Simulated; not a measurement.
# Ga2O3 (Ga2O3 at 52 GPa): checks on the settings of a gradient run, part 2 of 4

Aim: follow the field gradients at the nuclei of Ga2O3 (Ga2O3 at 52 GPa) through further changes. The cell is a COD entry (perhaps calculated rather than measured) (listed for 52.0 GPa). Its positions were relaxed in an earlier run. Planned: a check of ecutwfc; a check of dispersion with chi_scale; a check of dr2_threshold with symmetry; a check of xc with ecutwfc.

DFT, PBE, plane-wave PAW, default files, scalar-relativistic, as far as a step names no other. The steps go on from the part before.

### Step 3. Settings changed: hamiltonian.dispersion = d3bjatm, scf.initial_density.chi_scale = 0.3

File input.yaml:

```yaml
crystal:
  lattice:
    - [6.942, 0.0, 0.0]
    - [0.0, 4.732, 0.0]
    - [0.0, 0.0, 4.855]
  atoms:
    - { symbol: Ga, position: [0.1172431422, 0.7540731967, 0.0347316265] }
    - { symbol: Ga, position: [0.6172431422, 0.7459268033, 0.9652683735] }
    - { symbol: Ga, position: [0.8827568578, 0.7540731967, 0.4652683735] }
    - { symbol: Ga, position: [0.3827568578, 0.7459268033, 0.5347316265] }
    - { symbol: Ga, position: [0.8827568578, 0.2459268033, 0.9652683735] }
    - { symbol: Ga, position: [0.3827568578, 0.2540731967, 0.0347316265] }
    - { symbol: Ga, position: [0.1172431422, 0.2459268033, 0.5347316265] }
    - { symbol: Ga, position: [0.6172431422, 0.2540731967, 0.4652683735] }
    - { symbol: O, position: [0.8472982105, 0.6081997762, 0.1033779228] }
    - { symbol: O, position: [0.3472982105, 0.8918002238, 0.8966220772] }
    - { symbol: O, position: [0.1527017895, 0.6081997762, 0.3966220772] }
    - { symbol: O, position: [0.6527017895, 0.8918002238, 0.6033779228] }
    - { symbol: O, position: [0.1527017895, 0.3918002238, 0.8966220772] }
    - { symbol: O, position: [0.6527017895, 0.1081997762, 0.1033779228] }
    - { symbol: O, position: [0.8472982105, 0.3918002238, 0.6033779228] }
    - { symbol: O, position: [0.3472982105, 0.1081997762, 0.3966220772] }
    - { symbol: O, position: [0.0, 0.0537551376, 0.25] }
    - { symbol: O, position: [0.5, 0.4462448624, 0.75] }
    - { symbol: O, position: [0.0, 0.9462448624, 0.75] }
    - { symbol: O, position: [0.5, 0.5537551376, 0.25] }
kpoints:
  mp_grid: { grid: [3, 5, 5] }
scf:
  occupations: { method: fermi_dirac, width: 0.02 }
  initial_density: { chi_scale: 0.3 }
hamiltonian:
  xc: pbe
  pseudopotentials: { kind: paw }
  dispersion: d3bjatm
output:
  forces: true
  stress: true
  populations: true
  efg:
    quadrupole_moments_barn: { Ga: 0.107, O: -0.02558 }
    contact_densities: true
```

Command:

```
dft run input.yaml --threads 1 --pin off --max-ram 3072MiB --backend cpu --events-out ev --progress --plain --runs-dir out
```

Standard output:

```text
Warning: RAYON_NUM_THREADS=1 ignored (pool sized by the plan → 1); use --threads N
Engine: dft, aarch64-unknown-linux-gnu
Pseudopotentials: kind: paw
Pseudopotential: Ga, paw, valence charge 13, recommended cutoff 420 eV (normal), Ga.paw
Pseudopotential: O, paw, valence charge 6, recommended cutoff 420 eV (normal), O.paw
Functional definition: PBE
  parameter kappa = 0.804
  parameter beta = 0.06672455060314922
  exchange = pbe_x(kappa = kappa, mu = beta*pi^2/3)
  correlation = pbe_c(beta = beta)
Crystal: 20 atoms, lattice volume = 159.485 Å³
Basis set: ecut = 420 eV, 3109 PW (Γ), exchange–correlation on 96×64×72 points (8 copies of the dense FFT grid, shifted against one another)
Bands: 108, of which v1, the nominal top of the filled ones, is band 88 counted from 1 (87 counted from 0)
Symmetry: 8 space group operations
Space group: Pbcn (ITA 60), of the structure as read, at distance tolerance 5.4e-5 Å
k-points: 18 of 75
Non-local potential: Ga, projectors of the file, l = 0: 2, l = 1: 2, l = 2: 3, l = 3: 1
Non-local potential: O, projectors of the file, l = 0: 2, l = 1: 2, l = 2: 1
PAW form: soft (Blöchl's): semilocal exchange-correlation on the pseudo side does not see the compensation charge
PAW one-centre angular grid: Ga, 590 points (default); XC on 64 Gauss nodes
PAW one-centre angular grid: O, 110 points (default); XC on 64 Gauss nodes
Initial density: superposition of atomic densities (chi_scale 0.3, normalization cell, long waves kept (reshape's long-wave potential 0.00 eV rms))
Initial wavefunctions: pseudopotential atomic-orbital guess
Functional: x = pbe(κ = 0.804, μ = 0.2195149727645171), c = pbe(β = 0.06672455060314922)
SCF iter   1: F=—  HF=-37128.640193 eV  |F-HF|=—  |Δ(HF+E_count)|=         —  Δρ=3.15e-1  dr2=1.21e2  ethr=3.10e-3  ⟨swp⟩=5.3  Hψ=7064  notcnv=0  defer=74
preconditioner: auto → Resta (q_TF=auto, 2.773 Å⁻¹)  ε∞=3.8  [insulator: Δε(μ)=2.613 eV  Ē_g=23.452 eV  σ=0.020 eV  W_gap=1.00  n_scr=54 (ndim 8)  ℏωp=39.0 eV  f_vac=0.000  D(μ)=0.00/eV (n_scr^D=0)  ε∞_Penn≈3.8]
SCF iter   2: F=—  HF=-37087.248795 eV  |F-HF|=—  |Δ(HF+E_count)|=    4.14e1  Δρ=1.08e-1  dr2=1.59e1  ethr=3.10e-3  ⟨swp⟩=3.7  Hψ=5159  notcnv=0  defer=236
SCF iter   3: F=—  HF=-37078.234478 eV  |F-HF|=—  |Δ(HF+E_count)|=    9.01e0  Δρ=4.25e-2  dr2=2.61e0  ethr=3.10e-3  ⟨swp⟩=3.0  Hψ=3983  notcnv=0  defer=236
SCF iter   4: F=—  HF=-37077.063909 eV  |F-HF|=—  |Δ(HF+E_count)|=    1.17e0  Δρ=1.04e-2  dr2=1.14e-1  ethr=1.48e-3  ⟨swp⟩=3.0  Hψ=3343  notcnv=0  defer=236
SCF iter   5: F=—  HF=-37077.148022 eV  |F-HF|=—  |Δ(HF+E_count)|=   8.41e-2  Δρ=3.30e-3  dr2=1.14e-2  ethr=6.48e-5  ⟨swp⟩=3.0  Hψ=3526  notcnv=0  defer=236
SCF iter   6: F=—  HF=-37077.153672 eV  |F-HF|=—  |Δ(HF+E_count)|=   5.65e-3  Δρ=5.46e-4  dr2=2.71e-4  ethr=6.49e-6  ⟨swp⟩=2.0  Hψ=3231  notcnv=0  defer=236
SCF iter   7: F=—  HF=-37077.153817 eV  |F-HF|=—  |Δ(HF+E_count)|=   1.45e-4  Δρ=1.37e-4  dr2=1.26e-5  ethr=1.54e-7  ⟨swp⟩=2.0  Hψ=3286  notcnv=0  defer=236
SCF iter   8: F=—  HF=-37077.153908 eV  |F-HF|=—  |Δ(HF+E_count)|=   9.12e-5  Δρ=3.01e-5  dr2=7.31e-7  ethr=7.17e-9  ⟨swp⟩=3.0  Hψ=3502  notcnv=0  defer=236
SCF iter   9: F=-37077.153908 eV  HF=-37077.153908 eV  |F-HF|=1.72e-8  |Δ(HF+E_count)|=   5.88e-8  Δρ=6.64e-6  dr2=5.16e-8  ethr=5.68e-11  ⟨swp⟩=13.3  Hψ=10859  notcnv=0
SCF 1 converged in 9 iterations: F = -37077.153908 eV  dr2 = 5.16e-8
SCF converged after 9 iterations
Free energy (F): -37077.153908 eV
Harris-Foulkes:  -37077.153908 eV  (|F-HF|=1.72e-8)
Internal energy: -37077.153908 eV  (E = F + TS)
E sigma→0 (E₀):  -37077.153908 eV
Fermi energy:    14.822241 eV
--- Per-component energies (eV) ---
  E_band       = 577.697066
  E_kinetic    = 3123.587853
  E_local      = -15047.282379  (includes V_loc(G=0)·N_el)
  E_nonlocal   = 4062.337205
  E_hartree    = 6959.213594
  E_xc         = -1450.186855
  E_vxc        = -1615.356225  (∫ρ·V_xc dr)
  E_paw        = -17899.154104  (= ΣΔE_a)
  E_vpaw       = -3864.046333  (= ΣTr[D̂ρ^β])
  E_aug_tail   = 0.029245  (compensation charges beyond the density's cutoff)
  E_ewald      = -16820.908636
  E_disp       = -4.789832  (pairwise vdW)
  E_smearing   = -0.000000  (= −TS)
  E_closure    = 0.000000  (closes the sum)
  Σ components = -37077.153908   (vs F -37077.153908, Δ=0.00e0)
--- Forces (eV/Å), atoms counted from 1 ---
  atom   1  Ga     0.01063153    -0.01386302     0.00651215
  atom   2  Ga     0.01063153     0.01386302    -0.00651215
  atom   3  Ga    -0.01063153    -0.01386302    -0.00651215
  atom   4  Ga    -0.01063153     0.01386302     0.00651215
  atom   5  Ga    -0.01063153     0.01386302    -0.00651215
  atom   6  Ga    -0.01063153    -0.01386302     0.00651215
  atom   7  Ga     0.01063153     0.01386302     0.00651215
  atom   8  Ga     0.01063153    -0.01386302    -0.00651215
  atom   9  O      0.00051951    -0.00175063     0.00115220
  atom  10  O      0.00051951     0.00175063    -0.00115220
  atom  11  O     -0.00051951    -0.00175063    -0.00115220
  atom  12  O     -0.00051951     0.00175063     0.00115220
  atom  13  O     -0.00051951     0.00175063    -0.00115220
  atom  14  O     -0.00051951    -0.00175063     0.00115220
  atom  15  O      0.00051951     0.00175063     0.00115220
  atom  16  O      0.00051951    -0.00175063    -0.00115220
  atom  17  O     -0.00000000     0.00347807     0.00000000
  atom  18  O      0.00000000    -0.00347807     0.00000000
  atom  19  O      0.00000000    -0.00347807    -0.00000000
  atom  20  O     -0.00000000     0.00347807    -0.00000000
  max |Σ_I F_I| component: 2.82e-18 eV/Å
--- Stress (GPa, compression-positive) ---
       59.973867      -0.000000      -0.000000
       -0.000000      61.361588       0.000000
       -0.000000       0.000000      61.216273
  P = ⅓ Tr σ = 60.8506 GPa (608.506 kbar)
--- PAW observables at the nuclei: V_zz in 10²¹ V/m², potentials from the cell's mean, atoms counted from 1 ---
  atom   1  Ga V_zz =    +4.097297   η = 0.7228   by run symmetry: allowed   C_q = +10.6007 MHz
            electrostatic potential = -4139.051261 V   contact ρ = 187382.082802 e/Å³
  atom   2  Ga V_zz =    +4.097297   η = 0.7228   by run symmetry: allowed   C_q = +10.6007 MHz
            electrostatic potential = -4139.051261 V   contact ρ = 187382.082802 e/Å³
  atom   3  Ga V_zz =    +4.097297   η = 0.7228   by run symmetry: allowed   C_q = +10.6007 MHz
            electrostatic potential = -4139.051261 V   contact ρ = 187382.082802 e/Å³
  atom   4  Ga V_zz =    +4.097297   η = 0.7228   by run symmetry: allowed   C_q = +10.6007 MHz
            electrostatic potential = -4139.051261 V   contact ρ = 187382.082802 e/Å³
  atom   5  Ga V_zz =    +4.097297   η = 0.7228   by run symmetry: allowed   C_q = +10.6007 MHz
            electrostatic potential = -4139.051261 V   contact ρ = 187382.082802 e/Å³
  atom   6  Ga V_zz =    +4.097297   η = 0.7228   by run symmetry: allowed   C_q = +10.6007 MHz
            electrostatic potential = -4139.051261 V   contact ρ = 187382.082802 e/Å³
  atom   7  Ga V_zz =    +4.097297   η = 0.7228   by run symmetry: allowed   C_q = +10.6007 MHz
            electrostatic potential = -4139.051261 V   contact ρ = 187382.082802 e/Å³
  atom   8  Ga V_zz =    +4.097297   η = 0.7228   by run symmetry: allowed   C_q = +10.6007 MHz
            electrostatic potential = -4139.051261 V   contact ρ = 187382.082802 e/Å³
  atom   9  O  V_zz =    -4.991448   η = 0.2417   by run symmetry: allowed   C_q = +3.0873 MHz
            electrostatic potential = -630.514361 V   contact ρ = 2155.957808 e/Å³
  atom  10  O  V_zz =    -4.991448   η = 0.2417   by run symmetry: allowed   C_q = +3.0873 MHz
            electrostatic potential = -630.514361 V   contact ρ = 2155.957808 e/Å³
  atom  11  O  V_zz =    -4.991448   η = 0.2417   by run symmetry: allowed   C_q = +3.0873 MHz
            electrostatic potential = -630.514361 V   contact ρ = 2155.957808 e/Å³
  atom  12  O  V_zz =    -4.991448   η = 0.2417   by run symmetry: allowed   C_q = +3.0873 MHz
            electrostatic potential = -630.514361 V   contact ρ = 2155.957808 e/Å³
  atom  13  O  V_zz =    -4.991448   η = 0.2417   by run symmetry: allowed   C_q = +3.0873 MHz
            electrostatic potential = -630.514361 V   contact ρ = 2155.957808 e/Å³
  atom  14  O  V_zz =    -4.991448   η = 0.2417   by run symmetry: allowed   C_q = +3.0873 MHz
            electrostatic potential = -630.514361 V   contact ρ = 2155.957808 e/Å³
  atom  15  O  V_zz =    -4.991448   η = 0.2417   by run symmetry: allowed   C_q = +3.0873 MHz
            electrostatic potential = -630.514361 V   contact ρ = 2155.957808 e/Å³
  atom  16  O  V_zz =    -4.991448   η = 0.2417   by run symmetry: allowed   C_q = +3.0873 MHz
            electrostatic potential = -630.514361 V   contact ρ = 2155.957808 e/Å³
  atom  17  O  V_zz =    -2.446554   η = 0.1390   by run symmetry: allowed   C_q = +1.5132 MHz
            electrostatic potential = -630.870035 V   contact ρ = 2156.056059 e/Å³
  atom  18  O  V_zz =    -2.446554   η = 0.1390   by run symmetry: allowed   C_q = +1.5132 MHz
            electrostatic potential = -630.870035 V   contact ρ = 2156.056059 e/Å³
  atom  19  O  V_zz =    -2.446554   η = 0.1390   by run symmetry: allowed   C_q = +1.5132 MHz
            electrostatic potential = -630.870035 V   contact ρ = 2156.056059 e/Å³
  atom  20  O  V_zz =    -2.446554   η = 0.1390   by run symmetry: allowed   C_q = +1.5132 MHz
            electrostatic potential = -630.870035 V   contact ρ = 2156.056059 e/Å³
--- Band table (eV; the first three rows and the last of 18) ---
  k-point 0: bands = ["-7.9895", "-6.7237", "-5.9667", "-5.6376", "-5.4997", "-5.4382", "-5.3269", "-5.3026", "-5.0072", "-4.9633", "-4.9193", "-4.9136", "-0.2171", "-0.2104", "-0.2092", "-0.1110", "-0.0655", "-0.0612", "-0.0330", "-0.0320", "-0.0279", "0.0628", "0.0657", "0.0759", "0.1012", "0.1018", "0.1153", "0.1837", "0.2068", "0.2124", "0.2870", "0.3273", "0.3312", "0.3793", "0.3885", "0.4043", "0.4113", "0.4179", "0.4412", "0.5003", "0.5146", "0.5185", "0.5306", "0.5368", "0.5482", "0.8035", "0.8758", "0.9351", "0.9878", "1.4204", "1.6442", "1.6662", "4.7649", "5.0536", "5.5875", "5.7740", "6.4086", "6.5968", "6.6429", "7.3844", "7.3879", "7.6451", "7.7647", "7.9973", "8.0703", "8.2332", "8.3553", "9.3400", "9.4302", "9.6789", "10.0170", "10.3592", "10.4789", "10.6949", "10.8924", "11.2635", "11.6249", "11.8131", "11.9992", "12.0366", "12.1403", "12.2396", "12.3426", "12.3919", "12.4096", "12.4242", "12.4646", "12.4888", "16.9626", "20.2381", "20.4452", "20.8516", "20.8968", "21.3868", "22.2485", "22.3728", "22.6026", "23.0298", "23.4140", "23.5515", "23.8671", "23.9370", "24.6371", "24.8516", "25.0101", "25.1959", "25.2790", "25.8586"]
  k-point 1: bands = ["-7.8328", "-6.5914", "-6.0524", "-5.8882", "-5.4861", "-5.3555", "-5.3516", "-5.2452", "-5.1988", "-4.9962", "-4.9198", "-4.9191", "-0.2099", "-0.2036", "-0.1961", "-0.1101", "-0.0779", "-0.0304", "-0.0185", "-0.0156", "0.0199", "0.0461", "0.0535", "0.0577", "0.1143", "0.1277", "0.1474", "0.1592", "0.1709", "0.2469", "0.2633", "0.3235", "0.3262", "0.3922", "0.4015", "0.4027", "0.4148", "0.4162", "0.4446", "0.4542", "0.4694", "0.5026", "0.5170", "0.5473", "0.5726", "0.8126", "0.8729", "0.9080", "1.0179", "1.4292", "1.5301", "1.6103", "4.9652", "5.3232", "5.4827", "5.9975", "6.0370", "6.6431", "6.9536", "7.1607", "7.2920", "7.2962", "7.9957", "8.3381", "8.3922", "8.4426", "8.8930", "9.1137", "9.4777", "9.9801", "10.1699", "10.2403", "10.4470", "10.5282", "10.9486", "11.0253", "11.1240", "11.4800", "11.6574", "11.8241", "12.0550", "12.1311", "12.1692", "12.4031", "12.4199", "12.4652", "12.4723", "12.5905", "17.7049", "20.2285", "20.4592", "20.6686", "20.9130", "21.5746", "21.6737", "22.0709", "23.2654", "23.5287", "23.5645", "23.6086", "23.7348", "23.7544", "24.4140", "24.6820", "25.0562", "25.3880", "25.4740", "25.4789"]
  k-point 2: bands = ["-7.3874", "-6.7374", "-6.2223", "-5.7132", "-5.6870", "-5.4625", "-5.4177", "-5.3819", "-5.1355", "-5.0104", "-4.9692", "-4.9395", "-0.1862", "-0.1722", "-0.1293", "-0.1022", "-0.0810", "-0.0651", "-0.0638", "-0.0274", "0.0375", "0.0730", "0.0824", "0.1164", "0.1267", "0.1391", "0.1396", "0.1554", "0.2061", "0.2213", "0.2440", "0.2846", "0.3594", "0.3659", "0.3700", "0.4035", "0.4081", "0.4088", "0.4133", "0.4240", "0.5168", "0.5239", "0.5514", "0.5754", "0.6620", "0.6765", "0.7262", "0.9121", "1.1421", "1.4152", "1.4162", "1.4311", "5.2655", "5.4540", "5.4883", "5.9256", "6.1384", "6.5817", "7.1319", "7.4429", "7.5785", "7.8727", "8.0801", "8.5065", "8.5220", "8.6728", "8.9414", "9.2808", "9.3881", "9.6777", "9.8945", "9.9294", "10.2627", "10.4215", "11.0144", "11.0987", "11.1186", "11.4531", "11.4798", "11.5465", "11.6222", "11.7622", "12.0780", "12.1840", "12.2559", "12.4081", "12.6040", "12.6339", "19.1480", "19.8113", "20.2898", "20.5114", "20.9061", "21.0989", "21.8749", "22.0714", "23.4962", "23.7135", "23.8349", "23.9016", "24.1389", "24.2069", "24.4026", "24.7414", "24.8441", "24.9098", "25.0716", "25.3198"]
  k-point 17: bands = ["-6.6967", "-6.3143", "-6.2462", "-6.2129", "-5.7097", "-5.6849", "-5.6528", "-5.4243", "-5.1935", "-5.1087", "-5.0569", "-4.9642", "-0.1452", "-0.1335", "-0.1013", "-0.0517", "-0.0486", "-0.0419", "-0.0243", "-0.0031", "0.0149", "0.0399", "0.0497", "0.0727", "0.1035", "0.1119", "0.1240", "0.1372", "0.2105", "0.2142", "0.2380", "0.2603", "0.3447", "0.3514", "0.3759", "0.3798", "0.4074", "0.4265", "0.4333", "0.4457", "0.4752", "0.4831", "0.4955", "0.5210", "0.5466", "0.5621", "0.6053", "0.6125", "1.2434", "1.2586", "1.3451", "1.3875", "5.6421", "5.7798", "5.9716", "6.0559", "6.7412", "6.9558", "6.9580", "7.4888", "7.8779", "8.1178", "8.3065", "8.4441", "8.4757", "8.7761", "8.9616", "9.1876", "9.6665", "9.7051", "9.8680", "10.1017", "10.3801", "10.5178", "10.6686", "10.7223", "10.9086", "11.1801", "11.2519", "11.4211", "11.6479", "11.8154", "11.8894", "11.9943", "12.1915", "12.3809", "12.4804", "12.5590", "20.3733", "20.5304", "20.6683", "20.8685", "20.9794", "21.0909", "21.4231", "21.5782", "22.1266", "22.1963", "22.6808", "22.7180", "23.6586", "23.9779", "24.3940", "24.4260", "25.6560", "25.8192", "25.9790", "26.1846"]
--- Löwdin populations: 20 sites ---
  site symbol       q [e]
     0     Ga     11.9539
     1     Ga     11.9539
     2     Ga     11.9539
     3     Ga     11.9539
     4     Ga     11.9539
     5     Ga     11.9539
     6     Ga     11.9539
     7     Ga     11.9539
     8      O      6.6498
     9      O      6.6498
    10      O      6.6498
    11      O      6.6498
    12      O      6.6498
    13      O      6.6498
    14      O      6.6498
    15      O      6.6498
    16      O      6.6531
    17      O      6.6531
    18      O      6.6531
    19      O      6.6531
  spilling = 0.003174 (of n_electrons = 176.000000)
```

Run time: 39 s. Hardware: 1 thread of Arm Neoverse V2, shared host; peak memory 0.57 GiB.

The run ends with gap on the mesh 4.33 eV, largest force 0.019 eV/Å, pressure 60.9 GPa.

Against step 1 (V_zz in 10²¹ V/m²):

```tsv
site	atoms	V_zz, PBE relaxed	V_zz, new settings	η, PBE relaxed	η, new settings
Ga	1, 2, 3, …	4.10	4.10	0.72	0.72
O9	9, 10, 11, …	-4.99	-4.99	0.24	0.24
O17	17, 18, 19, …	-2.45	-2.45	0.14	0.14
```

The sizes of the gradients above 0.15 moved by less than 0.1 % at any site. An added dispersion term adds to energy, forces and stress but leaves the density alone.

(Continued in part 3 of 4.)
